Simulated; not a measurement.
# HgPd (Potarite): how the settings move a relaxation

Question: which choices in the input matter for HgPd (Potarite)?

Computed with an electronic-structure code (reference: DFT, r2SCAN, PAW with the program's default frozen-core files, scalar-relativistic; relaxation of cell and atoms, unless a step's input says otherwise).

2 further runs of the same task are left out: 2 that didn't finish.

## Step 1: The structure to begin with

Symmetry: P4/mmm, No. 123, tetragonal system. Conventional cell: a = 3.026 Å, b = 3.026 Å, c = 3.702 Å, α = 90.00°, β = 90.00°, γ = 90.00°. Hg (site symmetry 4/mmm) is surrounded by 8 Pd at 2.83 Å and 4 Hg at 3.03 Å. Pd (site symmetry 4/mmm) has 8 Hg at 2.83 Å and 4 Pd at 3.03 Å as nearest neighbours.

As a file:

```xyz
2
Lattice="3.0260 0.0000 0.0000 0.0000 3.0260 0.0000 0.0000 0.0000 3.7020" Properties=species:S:1:pos:R:3 pbc="T T T"
Hg    0.0000    0.0000    0.0000
Pd    1.5130    1.5130    1.8510
```

## Step 2: The reference run

File input.yaml:

```yaml
crystal:
  lattice:
    - [3.026, 0.0, 0.0]
    - [0.0, 3.026, 0.0]
    - [0.0, 0.0, 3.702]
  atoms:
    - { symbol: Hg, position: [0.0, 0.0, 0.0] }
    - { symbol: Pd, position: [0.5, 0.5, 0.5] }
kpoints:
  mp_grid: { grid: [14, 14, 12] }
scf:
  occupations: { method: fermi_dirac, width: 0.1 }
hamiltonian:
  xc: r2scan
  pseudopotentials: { kind: paw }
relax:
  f_tol: 0.002
  max_steps: 80
  cell: {}
output:
  forces: true
  stress: true
```

Started as:

```
$ dft run input.yaml --threads 1 --pin off --max-ram 2560MiB --backend cpu --events-out ev --progress --plain --runs-dir out
```

Excerpt of the output:

```text
[...]
Basis set: ecut = 500 eV, 861 PW (Γ), exchange–correlation on 96×96×108 points (64 copies of the dense FFT grid, shifted against one another)
[...]
k-points: 252 of 2352
[...]
SCF iter   1: F=—  HF=-20814.016756 eV  |F-HF|=—  |Δ(HF+E_count)|=         —  Δρ=1.46e-2  dr2=5.68e-2  dr2_τ=1.71e-2  ethr=1.77e-3  ⟨swp⟩=5.0  Hψ=23354  notcnv=0
preconditioner: auto → Kerker (q_TF=auto, 2.781 Å⁻¹)  [metal: Δε(μ)=0.039 eV  Ē_g=12.030 eV  σ=0.100 eV  W_gap=0.10  n_scr=14 (ndim 8)  ℏωp=29.9 eV  f_vac=0.000  D(μ)=0.52/eV (n_scr^D=0)]
SCF iter   2: F=—  HF=-20814.015067 eV  |F-HF|=—  |Δ(HF+E_count)|=   1.69e-3  Δρ=6.98e-3  dr2=8.18e-3  dr2_τ=1.36e-3  ethr=1.50e-4  ⟨swp⟩=1.3  Hψ=7991  notcnv=0
[...]
relax step   1: F+E_penalty+E_count = -20814.01500201 eV  Δ(F+E_penalty+E_count) = +0.000e0 eV  max|allowed force component| = 1.578e-30 eV/Å  Δτ_max = 0.0000 Å  P = +4.456 GPa  Ω = 33.898 Å³  (7 SCF iters, dr2 threshold 1.00e-7 eV, accepted)
[...]
Basis set: ecut = 500 eV, 937 PW (Γ), exchange–correlation on 96×96×108 points (64 copies of the dense FFT grid, shifted against one another)
[...]
relax step   2: F+E_penalty+E_count = -20814.00118419 eV  Δ(F+E_penalty+E_count) = +1.382e-2 eV  max|allowed force component| = 7.652e-29 eV/Å  Δτ_max = 0.0000 Å  P = -4.943 GPa  Ω = 36.536 Å³  energy of the carried Pulay correction = -3.018e-3 eV  (8 SCF iter
[...]
Basis set: ecut = 500 eV, 901 PW (Γ), exchange–correlation on 96×96×108 points (64 copies of the dense FFT grid, shifted against one another)
[...]
relax step   3: F+E_penalty+E_count = -20814.02796860 eV  Δ(F+E_penalty+E_count) = -1.297e-2 eV  max|allowed force component| = 5.818e-29 eV/Å  Δτ_max = 0.0000 Å  P = -0.431 GPa  Ω = 35.098 Å³  energy of the carried Pulay correction = -1.400e-3 eV  (11 SCF ite
[...]
relax step   4: F+E_penalty+E_count = -20814.02828594 eV  Δ(F+E_penalty+E_count) = -3.173e-4 eV  max|allowed force component| = 3.888e-28 eV/Å  Δτ_max = 0.0000 Å  P = -0.002 GPa  Ω = 34.980 Å³  energy of the carried Pulay correction = -1.264e-3 eV  (6 SCF iter
[...]
relax step   5: F+E_penalty+E_count = -20814.02831079 eV  Δ(F+E_penalty+E_count) = -2.486e-5 eV  max|allowed force component| = 2.051e-29 eV/Å  Δτ_max = 0.0000 Å  P = +0.019 GPa  Ω = 34.974 Å³  energy of the carried Pulay correction = -1.256e-3 eV  (6 SCF iter
[...]
relax step   6: F+E_penalty+E_count = -20814.02832167 eV  Δ(F+E_penalty+E_count) = -1.088e-5 eV  max|allowed force component| = 0.000e0 eV/Å  Δτ_max = 0.0000 Å  P = +0.000 GPa  Ω = 34.979 Å³  energy of the carried Pulay correction = -1.260e-3 eV  (6 SCF iters,
Basis set: ecut = 500 eV, 901 PW (Γ), exchange–correlation on 96×96×120 points (64 copies of the dense FFT grid, shifted against one another)
[...]
SCF iter   6: F=-20814.029657 eV  HF=-20814.029657 eV  |F-HF|=2.18e-11  |Δ(HF+E_count)|=  4.62e-10  Δρ=2.77e-7  dr2=1.70e-11  dr2_τ=1.07e-12  ethr=1.00e-12  ⟨swp⟩=5.7  Hψ=24627  notcnv=0
[...]
relax step   7: F+E_penalty+E_count = -20814.02965678 eV  Δ(F+E_penalty+E_count) = -1.335e-3 eV  max|allowed force component| = 1.183e-30 eV/Å  Δτ_max = 0.0000 Å  P = +0.021 GPa  Ω = 34.979 Å³  stress off target by 3.20e-2 GPa  SCF on the basis re-selected at 
[...]
SCF converged after 6 iterations
Free energy (F): -20814.029657 eV
[...]
E sigma→0 (E₀):  -20814.020821 eV
[...]
Fermi energy:    18.902368 eV
[...]
  P = ⅓ Tr σ = 0.0207 GPa (0.207 kbar)
--- Relaxed structure (6 steps of the walk, 5 accepted, 1 SCFs on fresh bases) ---
[...]
```

Wall time 39 s (1 thread of AMD EPYC 9R45 (Zen 5), shared host); peak memory 0.63 GiB.

## Step 3: Variant: preconditioner ldos, xc pbe, f_tol 0.1, max_displacement 0.3

input.yaml, as its differences from that of step 2:

```diff
@@ -12,9 +12,11 @@
   occupations: { method: fermi_dirac, width: 0.1 }
+  mixing: { preconditioner: ldos }
 hamiltonian:
-  xc: r2scan
+  xc: pbe
   pseudopotentials: { kind: paw }
 relax:
-  f_tol: 0.002
+  f_tol: 0.1
   max_steps: 80
   cell: {}
+  max_displacement: 0.3
 output:
@@ -22 +24,5 @@
   stress: true
+  write_density: true
+  write_potential: true
+  elf: true
+  volumetric_format: npy
```

Started as:

```
$ dft run input.yaml --threads 1 --pin off --max-ram 2560MiB --backend cpu --events-out ev --progress --plain --runs-dir out
```

The log of the run:

```text
Engine: dft
Pseudopotentials: kind: paw
Pseudopotential: Hg, paw, valence charge 20, recommended cutoff 420 eV (normal), Hg.paw
Pseudopotential: Pd, paw, valence charge 18, recommended cutoff 420 eV (normal), Pd.paw
Functional definition: PBE
  parameter kappa = 0.804
  parameter beta = 0.06672455060314922
  exchange = pbe_x(kappa = kappa, mu = beta*pi^2/3)
  correlation = pbe_c(beta = beta)
Crystal: 2 atoms, lattice volume = 33.898 Å³
Basis set: ecut = 420 eV, 629 PW (Γ), exchange–correlation on 48×48×50 points (8 copies of the dense FFT grid, shifted against one another)
Bands: 23, of which v1, the nominal top of the filled ones, is band 19 counted from 1 (18 counted from 0)
Symmetry: 16 space group operations
Space group: P4/mmm (ITA 123), of the structure as read, at distance tolerance 3.2e-5 Å
k-points: 252 of 2352
Non-local potential: Hg, projectors of the file, l = 0: 3, l = 1: 2, l = 2: 2, l = 3: 1
Non-local potential: Pd, projectors of the file, l = 0: 2, l = 1: 2, l = 2: 2, l = 3: 1
PAW form: soft (Blöchl's): semilocal exchange-correlation on the pseudo side does not see the compensation charge
PAW one-centre angular grid: Hg, 590 points (default); XC on 64 Gauss nodes
PAW one-centre angular grid: Pd, 590 points (default); XC on 64 Gauss nodes
Initial density: superposition of atomic densities (neutral atoms: chi_scale 0, normalization atom), corrected by the library's trained network
Initial wavefunctions: pseudopotential atomic-orbital guess
Functional: x = pbe(κ = 0.804, μ = 0.2195149727645171), c = pbe(β = 0.06672455060314922)
SCF iter   1: F=—  HF=-20786.613656 eV  |F-HF|=—  |Δ(HF+E_count)|=         —  Δρ=3.63e-3  dr2=2.36e-3  ethr=1.77e-3  ⟨swp⟩=5.0  Hψ=22758  notcnv=0
SCF iter   2: F=—  HF=-20786.615129 eV  |F-HF|=—  |Δ(HF+E_count)|=   1.47e-3  Δρ=2.31e-3  dr2=2.02e-3  ethr=6.21e-6  ⟨swp⟩=2.0  Hψ=11354  notcnv=0
SCF iter   3: F=—  HF=-20786.614698 eV  |F-HF|=—  |Δ(HF+E_count)|=   4.30e-4  Δρ=5.46e-4  dr2=9.67e-5  ethr=5.31e-6  ⟨swp⟩=2.7  Hψ=9719  notcnv=0
SCF iter   4: F=—  HF=-20786.614683 eV  |F-HF|=—  |Δ(HF+E_count)|=   1.53e-5  Δρ=8.70e-5  dr2=1.17e-6  ethr=2.54e-7  ⟨swp⟩=2.0  Hψ=7336  notcnv=0
SCF iter   5: F=—  HF=-20786.614683 eV  |F-HF|=—  |Δ(HF+E_count)|=   2.58e-7  Δρ=2.66e-5  dr2=1.66e-7  ethr=3.07e-9  ⟨swp⟩=2.0  Hψ=10136  notcnv=0
SCF iter   6: F=-20786.614683 eV  HF=-20786.614683 eV  |F-HF|=1.23e-9  |Δ(HF+E_count)|=   7.01e-9  Δρ=5.26e-6  dr2=5.71e-9  ethr=2.63e-10  ⟨swp⟩=7.0  Hψ=30845  notcnv=0
SCF 1 converged in 6 iterations: F = -20786.614683 eV  dr2 = 5.71e-9
relax step   1: F+E_penalty+E_count = -20786.61468327 eV  Δ(F+E_penalty+E_count) = +0.000e0 eV  max|allowed force component| = 1.972e-31 eV/Å  Δτ_max = 0.0000 Å  P = +8.294 GPa  Ω = 33.898 Å³  (6 SCF iters, dr2 threshold 1.00e-7 eV, accepted)
Crystal: 2 atoms, lattice volume = 38.917 Å³
Basis set: ecut = 420 eV, 773 PW (Γ), exchange–correlation on 48×48×50 points (8 copies of the dense FFT grid, shifted against one another)
Initial density: handed on by an earlier stage of this run
Initial wavefunctions: those handed on with the density
iter 1 solved again at ethr=3.38e-4 eV; its pass at ethr=3.10e-3 eV (dr2=1.28e-1 eV) is discarded
SCF iter   1: F=—  HF=-20786.618208 eV  |F-HF|=—  |Δ(HF+E_count)|=         —  Δρ=1.47e-2  dr2=1.30e-1  ethr=3.38e-4  ⟨swp⟩=1.0  Hψ=29364  notcnv=0
SCF iter   2: F=—  HF=-20786.616285 eV  |F-HF|=—  |Δ(HF+E_count)|=   1.92e-3  Δρ=1.67e-2  dr2=1.12e-1  ethr=3.38e-4  ⟨swp⟩=2.4  Hψ=10331  notcnv=0
SCF iter   3: F=—  HF=-20786.593847 eV  |F-HF|=—  |Δ(HF+E_count)|=   2.24e-2  Δρ=1.62e-3  dr2=1.35e-3  ethr=2.95e-4  ⟨swp⟩=2.0  Hψ=9995  notcnv=0
SCF iter   4: F=—  HF=-20786.593653 eV  |F-HF|=—  |Δ(HF+E_count)|=   1.94e-4  Δρ=2.22e-4  dr2=1.28e-5  ethr=3.56e-6  ⟨swp⟩=2.3  Hψ=8309  notcnv=0
SCF iter   5: F=—  HF=-20786.593693 eV  |F-HF|=—  |Δ(HF+E_count)|=   3.99e-5  Δρ=7.79e-5  dr2=2.19e-6  ethr=3.37e-8  ⟨swp⟩=2.0  Hψ=10088  notcnv=0
SCF iter   6: F=-20786.593693 eV  HF=-20786.593693 eV  |F-HF|=1.57e-8  |Δ(HF+E_count)|=   2.60e-7  Δρ=1.18e-5  dr2=2.14e-8  ethr=5.26e-10  ⟨swp⟩=5.6  Hψ=35105  notcnv=0
SCF 2 converged in 6 iterations: F = -20786.593693 eV  dr2 = 2.14e-8
relax step   2: F+E_penalty+E_count = -20786.59369282 eV  Δ(F+E_penalty+E_count) = +2.099e-2 eV  max|allowed force component| = 1.775e-30 eV/Å  Δτ_max = 0.0000 Å  P = -7.086 GPa  Ω = 38.917 Å³  energy of the carried Pulay correction = -1.955e-3 eV  (6 SCF iters, dr2 threshold 2.00e-7 eV, rejected (line search))
Crystal: 2 atoms, lattice volume = 36.429 Å³
Basis set: ecut = 420 eV, 733 PW (Γ), exchange–correlation on 48×48×50 points (8 copies of the dense FFT grid, shifted against one another)
iter 1 solved again at ethr=7.39e-5 eV; its pass at ethr=3.10e-3 eV (dr2=2.81e-2 eV) is discarded
SCF iter   1: F=—  HF=-20786.668582 eV  |F-HF|=—  |Δ(HF+E_count)|=         —  Δρ=7.27e-3  dr2=2.81e-2  ethr=7.39e-5  ⟨swp⟩=1.0  Hψ=30334  notcnv=0
SCF iter   2: F=—  HF=-20786.670350 eV  |F-HF|=—  |Δ(HF+E_count)|=   1.77e-3  Δρ=9.43e-3  dr2=3.40e-2  ethr=7.39e-5  ⟨swp⟩=2.0  Hψ=10292  notcnv=0
SCF iter   3: F=—  HF=-20786.663168 eV  |F-HF|=—  |Δ(HF+E_count)|=   7.18e-3  Δρ=7.83e-4  dr2=1.56e-4  ethr=7.39e-5  ⟨swp⟩=2.0  Hψ=8864  notcnv=0
SCF iter   4: F=—  HF=-20786.663168 eV  |F-HF|=—  |Δ(HF+E_count)|=   1.31e-7  Δρ=1.14e-4  dr2=2.52e-6  ethr=4.11e-7  ⟨swp⟩=2.0  Hψ=9282  notcnv=0
SCF iter   5: F=—  HF=-20786.663189 eV  |F-HF|=—  |Δ(HF+E_count)|=   2.07e-5  Δρ=4.65e-5  dr2=7.80e-7  ethr=6.64e-9  ⟨swp⟩=2.0  Hψ=10278  notcnv=0
SCF iter   6: F=—  HF=-20786.663189 eV  |F-HF|=—  |Δ(HF+E_count)|=   1.57e-7  Δρ=5.48e-6  dr2=3.95e-9  ethr=2.05e-9  ⟨swp⟩=2.1  Hψ=7939  notcnv=0
SCF iter   7: F=—  HF=-20786.663189 eV  |F-HF|=—  |Δ(HF+E_count)|=   6.20e-9  Δρ=8.28e-7  dr2=1.98e-10  ethr=1.04e-11  ⟨swp⟩=2.0  Hψ=8632  notcnv=0
SCF iter   8: F=-20786.663189 eV  HF=-20786.663189 eV  |F-HF|=7.28e-12  |Δ(HF+E_count)|=  9.46e-11  Δρ=9.65e-8  dr2=1.22e-12  ethr=1.00e-12  ⟨swp⟩=5.0  Hψ=24136  notcnv=0
SCF 3 converged in 8 iterations: F = -20786.663189 eV  dr2 = 1.22e-12
relax step   3: F+E_penalty+E_count = -20786.66318870 eV  Δ(F+E_penalty+E_count) = -4.851e-2 eV  max|allowed force component| = 0.000e0 eV/Å  Δτ_max = 0.0000 Å  P = -1.261 GPa  Ω = 36.429 Å³  energy of the carried Pulay correction = -1.021e-3 eV  (8 SCF iters, accepted)
Crystal: 2 atoms, lattice volume = 36.024 Å³
Basis set: ecut = 420 eV, 693 PW (Γ), exchange–correlation on 48×48×50 points (8 copies of the dense FFT grid, shifted against one another)
iter 1 solved again at ethr=1.72e-6 eV; its pass at ethr=3.10e-3 eV (dr2=6.54e-4 eV) is discarded
SCF iter   1: F=—  HF=-20786.665179 eV  |F-HF|=—  |Δ(HF+E_count)|=         —  Δρ=1.18e-3  dr2=7.26e-4  ethr=1.72e-6  ⟨swp⟩=2.2  Hψ=27645  notcnv=0
SCF iter   2: F=—  HF=-20786.665225 eV  |F-HF|=—  |Δ(HF+E_count)|=   4.62e-5  Δρ=1.52e-3  dr2=8.68e-4  ethr=1.72e-6  ⟨swp⟩=2.0  Hψ=9357  notcnv=0
SCF iter   3: F=—  HF=-20786.665037 eV  |F-HF|=—  |Δ(HF+E_count)|=   1.89e-4  Δρ=9.99e-5  dr2=1.96e-6  ethr=1.72e-6  ⟨swp⟩=2.0  Hψ=7251  notcnv=0
SCF iter   4: F=—  HF=-20786.665059 eV  |F-HF|=—  |Δ(HF+E_count)|=   2.23e-5  Δρ=1.67e-5  dr2=5.26e-8  ethr=5.26e-10  ⟨swp⟩=7.7  Hψ=35902  notcnv=0
SCF iter   5: F=-20786.665059 eV  HF=-20786.665059 eV  |F-HF|=1.75e-8  |Δ(HF+E_count)|=   2.07e-8  Δρ=7.67e-6  dr2=2.13e-8  ethr=1.38e-10  ⟨swp⟩=5.0  Hψ=32171  notcnv=0
SCF 4 converged in 5 iterations: F = -20786.665059 eV  dr2 = 2.13e-8
relax step   4: F+E_penalty+E_count = -20786.66505880 eV  Δ(F+E_penalty+E_count) = -1.870e-3 eV  max|allowed force component| = 5.838e-29 eV/Å  Δτ_max = 0.0000 Å  P = -0.023 GPa  Ω = 36.024 Å³  energy of the carried Pulay correction = -8.635e-4 eV  (5 SCF iters, dr2 threshold 2.00e-7 eV, accepted)
Crystal: 2 atoms, lattice volume = 36.009 Å³
iter 1 solved again at ethr=5.44e-8 eV; its pass at ethr=3.10e-3 eV (dr2=2.07e-5 eV) is discarded
SCF iter   1: F=—  HF=-20786.665092 eV  |F-HF|=—  |Δ(HF+E_count)|=         —  Δρ=1.25e-4  dr2=3.42e-6  ethr=5.44e-8  ⟨swp⟩=2.0  Hψ=26849  notcnv=0
SCF iter   2: F=—  HF=-20786.665114 eV  |F-HF|=—  |Δ(HF+E_count)|=   2.16e-5  Δρ=5.80e-5  dr2=1.01e-6  ethr=9.00e-9  ⟨swp⟩=2.0  Hψ=9265  notcnv=0
SCF iter   3: F=—  HF=-20786.665114 eV  |F-HF|=—  |Δ(HF+E_count)|=   1.53e-7  Δρ=3.64e-5  dr2=4.49e-7  ethr=2.65e-9  ⟨swp⟩=2.0  Hψ=9438  notcnv=0
SCF iter   4: F=—  HF=-20786.665114 eV  |F-HF|=—  |Δ(HF+E_count)|=   9.74e-8  Δρ=1.27e-5  dr2=5.24e-8  ethr=1.18e-9  ⟨swp⟩=2.5  Hψ=8114  notcnv=0
SCF iter   5: F=-20786.665114 eV  HF=-20786.665114 eV  |F-HF|=2.23e-9  |Δ(HF+E_count)|=   1.35e-8  Δρ=2.70e-6  dr2=2.54e-9  ethr=6.17e-11  ⟨swp⟩=6.3  Hψ=29145  notcnv=0
SCF 5 converged in 5 iterations: F = -20786.665114 eV  dr2 = 2.54e-9
relax step   5: F+E_penalty+E_count = -20786.66511373 eV  Δ(F+E_penalty+E_count) = -5.493e-5 eV  max|allowed force component| = 6.508e-30 eV/Å  Δτ_max = 0.0000 Å  P = +0.020 GPa  Ω = 36.009 Å³  energy of the carried Pulay correction = -8.584e-4 eV  (5 SCF iters, dr2 threshold 2.34e-8 eV, accepted)
Crystal: 2 atoms, lattice volume = 36.014 Å³
Basis set: ecut = 420 eV, 709 PW (Γ), exchange–correlation on 48×48×50 points (8 copies of the dense FFT grid, shifted against one another)
iter 1 solved again at ethr=1.91e-7 eV; its pass at ethr=3.10e-3 eV (dr2=7.26e-5 eV) is discarded
SCF iter   1: F=—  HF=-20786.665130 eV  |F-HF|=—  |Δ(HF+E_count)|=         —  Δρ=2.21e-4  dr2=1.15e-5  ethr=1.91e-7  ⟨swp⟩=2.0  Hψ=26879  notcnv=0
SCF iter   2: F=—  HF=-20786.665157 eV  |F-HF|=—  |Δ(HF+E_count)|=   2.69e-5  Δρ=5.42e-5  dr2=8.25e-7  ethr=3.02e-8  ⟨swp⟩=2.1  Hψ=8286  notcnv=0
SCF iter   3: F=—  HF=-20786.665156 eV  |F-HF|=—  |Δ(HF+E_count)|=   1.23e-7  Δρ=2.99e-5  dr2=3.57e-7  ethr=2.17e-9  ⟨swp⟩=2.0  Hψ=9966  notcnv=0
SCF iter   4: F=-20786.665156 eV  HF=-20786.665156 eV  |F-HF|=7.95e-9  |Δ(HF+E_count)|=   6.83e-8  Δρ=7.43e-6  dr2=1.08e-8  ethr=7.32e-11  ⟨swp⟩=5.6  Hψ=32485  notcnv=0
SCF 6 converged in 4 iterations: F = -20786.665156 eV  dr2 = 1.08e-8
relax step   6: F+E_penalty+E_count = -20786.66515641 eV  Δ(F+E_penalty+E_count) = -4.269e-5 eV  max|allowed force component| = 6.508e-30 eV/Å  Δτ_max = 0.0000 Å  P = -0.001 GPa  Ω = 36.014 Å³  energy of the carried Pulay correction = -8.616e-4 eV  (4 SCF iters, dr2 threshold 2.78e-8 eV, accepted)
Basis set: ecut = 420 eV, 709 PW (Γ), exchange–correlation on 48×48×54 points (8 copies of the dense FFT grid, shifted against one another)
Initial wavefunctions: pseudopotential atomic-orbital guess (no wavefunctions were taken with the density)
iter 1 solved again at ethr=2.12e-8 eV; its pass at ethr=3.10e-3 eV (dr2=8.07e-6 eV) is discarded
SCF iter   1: F=—  HF=-20786.665535 eV  |F-HF|=—  |Δ(HF+E_count)|=         —  Δρ=4.99e-4  dr2=3.04e-6  ethr=2.12e-8  ⟨swp⟩=3.0  Hψ=37844  notcnv=0
SCF iter   2: F=—  HF=-20786.665830 eV  |F-HF|=—  |Δ(HF+E_count)|=   2.94e-4  Δρ=4.83e-5  dr2=5.58e-7  ethr=8.01e-9  ⟨swp⟩=2.0  Hψ=10588  notcnv=0
SCF iter   3: F=—  HF=-20786.665829 eV  |F-HF|=—  |Δ(HF+E_count)|=   1.26e-7  Δρ=3.57e-5  dr2=4.07e-7  ethr=1.47e-9  ⟨swp⟩=2.0  Hψ=10599  notcnv=0
SCF iter   4: F=—  HF=-20786.665829 eV  |F-HF|=—  |Δ(HF+E_count)|=   5.80e-8  Δρ=1.47e-5  dr2=6.74e-8  ethr=1.07e-9  ⟨swp⟩=2.3  Hψ=8580  notcnv=0
SCF iter   5: F=—  HF=-20786.665829 eV  |F-HF|=—  |Δ(HF+E_count)|=   2.14e-8  Δρ=3.70e-6  dr2=4.62e-9  ethr=1.77e-10  ⟨swp⟩=2.9  Hψ=11238  notcnv=0
SCF iter   6: F=—  HF=-20786.665829 eV  |F-HF|=—  |Δ(HF+E_count)|=   1.14e-9  Δρ=4.13e-7  dr2=5.71e-11  ethr=1.22e-11  ⟨swp⟩=2.0  Hψ=8318  notcnv=0
SCF iter   7: F=-20786.665829 eV  HF=-20786.665829 eV  |F-HF|=0.00e0  |Δ(HF+E_count)|=    0.00e0  Δρ=3.59e-8  dr2=1.92e-13  ethr=1.00e-12  ⟨swp⟩=5.0  Hψ=24067  notcnv=0
SCF 7 converged in 7 iterations: F = -20786.665829 eV  dr2 = 1.92e-13
relax step   7: F+E_penalty+E_count = -20786.66582936 eV  Δ(F+E_penalty+E_count) = -6.729e-4 eV  max|allowed force component| = 6.705e-30 eV/Å  Δτ_max = 0.0000 Å  P = -0.026 GPa  Ω = 36.014 Å³  stress off target by 3.15e-2 GPa  SCF on the basis re-selected at this cell (its energy is not comparable with the rows above)  (7 SCF iters)
basis re-selected at this cell: Δ(F+E_penalty+E_count) = -6.729e-4 eV, ΔP = -0.025 GPa vs the last step (what re-selecting the basis moved, of the pressure what is left beyond the Pulay correction that the steps carried, after the strain that the cell walked since its last selection, with what the two solves' SCF thresholds leave and, on support functions, any second-order correction that the steps lacked; it is no measure of the basis error at this ecutwfc). The dense FFT grid was sized anew with the basis: this SCF ran on 24×24×27 points, the steps before it on 24×24×25, so part of this shift can come from that change (see relax.cell in the input reference). This SCF's stress stands 3.15e-2 GPa from its target on what of the cell is left free (relax.cell.stress_tol is 5.00e-2 GPa) and its largest allowed force component is 6.71e-30 eV/Å (relax.f_tol is 1.00e-1 eV/Å): within both
SCF converged after 7 iterations
Free energy (F): -20786.665829 eV
Harris-Foulkes:  -20786.665829 eV  (|F-HF|=0.00e0)
Internal energy: -20786.646997 eV  (E = F + TS)
E sigma→0 (E₀):  -20786.656413 eV
Entropy (-TS):   -0.018832 eV (-9.416 meV/atom)
Fermi energy:    18.260766 eV
--- Per-component energies (eV) ---
  E_band       = -489.629593
  E_kinetic    = 1117.904680
  E_local      = -4096.145658  (includes V_loc(G=0)·N_el)
  E_nonlocal   = 290.285381
  E_hartree    = 1721.507016
  E_xc         = -389.273220
  E_vxc        = -474.228854  (∫ρ·V_xc dr)
  E_paw        = -13694.799605  (= ΣΔE_a)
  E_vpaw       = -770.460362  (= ΣTr[D̂ρ^β])
  E_aug_tail   = 0.001160  (compensation charges beyond the density's cutoff)
  E_ewald      = -5736.126751
  E_smearing   = -0.018832  (= −TS)
  E_closure    = 0.000000  (closes the sum)
  Σ components = -20786.665829   (vs F -20786.665829, Δ=0.00e0)
--- Forces (eV/Å), atoms counted from 1 ---
  atom   1  Hg     0.00000000    -0.00000000     0.00000000
  atom   2  Pd     0.00000000     0.00000000     0.00000000
  max |Σ_I F_I| component: 1.18e-29 eV/Å
--- Stress (GPa, compression-positive) ---
       -0.031515       0.000000       0.000000
        0.000000      -0.031515       0.000000
        0.000000       0.000000      -0.015249
  P = ⅓ Tr σ = -0.0261 GPa (-0.261 kbar)
--- Band table (eV; the first three rows and the last of 252) ---
  k-point 0: bands = ["-96.7961", "-65.7838", "-45.2359", "-45.2359", "-45.2242", "-31.5639", "-31.4968", "-31.4968", "9.0582", "10.0204", "10.3369", "11.4502", "11.4502", "11.8736", "15.1282", "15.6605", "16.8088", "16.8088", "16.9638", "20.8360", "26.0009", "26.2780", "26.2780"]
  k-point 1: bands = ["-96.7961", "-65.7838", "-45.2359", "-45.2359", "-45.2243", "-31.5642", "-31.4968", "-31.4968", "9.1277", "10.0316", "10.3835", "11.4559", "11.4559", "11.8782", "15.1048", "15.6297", "16.7542", "16.7542", "16.9545", "20.2490", "26.4540", "26.4540", "26.7331"]
  k-point 2: bands = ["-96.7961", "-65.7837", "-45.2358", "-45.2358", "-45.2246", "-31.5653", "-31.4968", "-31.4968", "9.3203", "10.0627", "10.5320", "11.4717", "11.4717", "11.8907", "15.0403", "15.5208", "16.6098", "16.6098", "16.9291", "19.0514", "26.9611", "26.9611", "28.3820"]
  k-point 251: bands = ["-96.7944", "-65.7762", "-45.2673", "-45.2673", "-45.2203", "-31.5579", "-31.5539", "-31.5539", "10.2990", "10.7194", "10.7194", "11.9479", "12.5322", "14.2773", "14.5365", "14.5365", "16.6756", "17.4806", "19.6414", "23.4682", "23.4682", "24.4769", "24.4769"]
--- Relaxed structure (6 steps of the walk, 5 accepted, 1 SCFs on fresh bases) ---
  F+E_penalty+E_count = -20786.66582936 eV   max|allowed force component| = 6.705e-30 eV/Å   (the final SCF, on the basis selected at the relaxed cell)
  cell:  # Å, volume = 36.0145 Å³
    - [3.0796735231718735, 4.501853217136097e-35, 0.0]
    - [4.501853217136097e-35, 3.0796735231718735, 0.0]
    - [0.0, 0.0, 3.797238893548232]
  atoms:
    - { symbol: Hg, position: [1.553859022897935e-38, -4.952925635487167e-37, 0.0] }
    - { symbol: Pd, position: [0.5, 0.5, 0.5] }
```

It took 19 s on 1 thread of AMD EPYC 9R45 (Zen 5), shared host; peak memory 0.53 GiB.

Total energies don't compare across a change of functional; the final volume goes from 34.98 to 36.01 Å³. The walk settings changed too.

## Step 4: Comparison

```tsv
run	ending	energy change	pressure (GPa)	gap (eV)	force (eV/Å)	cycles	time
reference	converged	-	0.0	0.00	0.00	50	39 s
1: preconditioner ldos, xc pbe, f_tol 0.1, max_displacement 0.3	converged	not comparable	0.0	0.00	0.00	41	19 s
```

Times don't compare one to one where runs were asked for different outputs or read a saved state (see the inputs); cycles may leave out searches for a lower state.

What this shows: Total energies don't compare across a change of functional; the final volume goes from 34.98 to 36.01 Å³. The walk settings changed too.
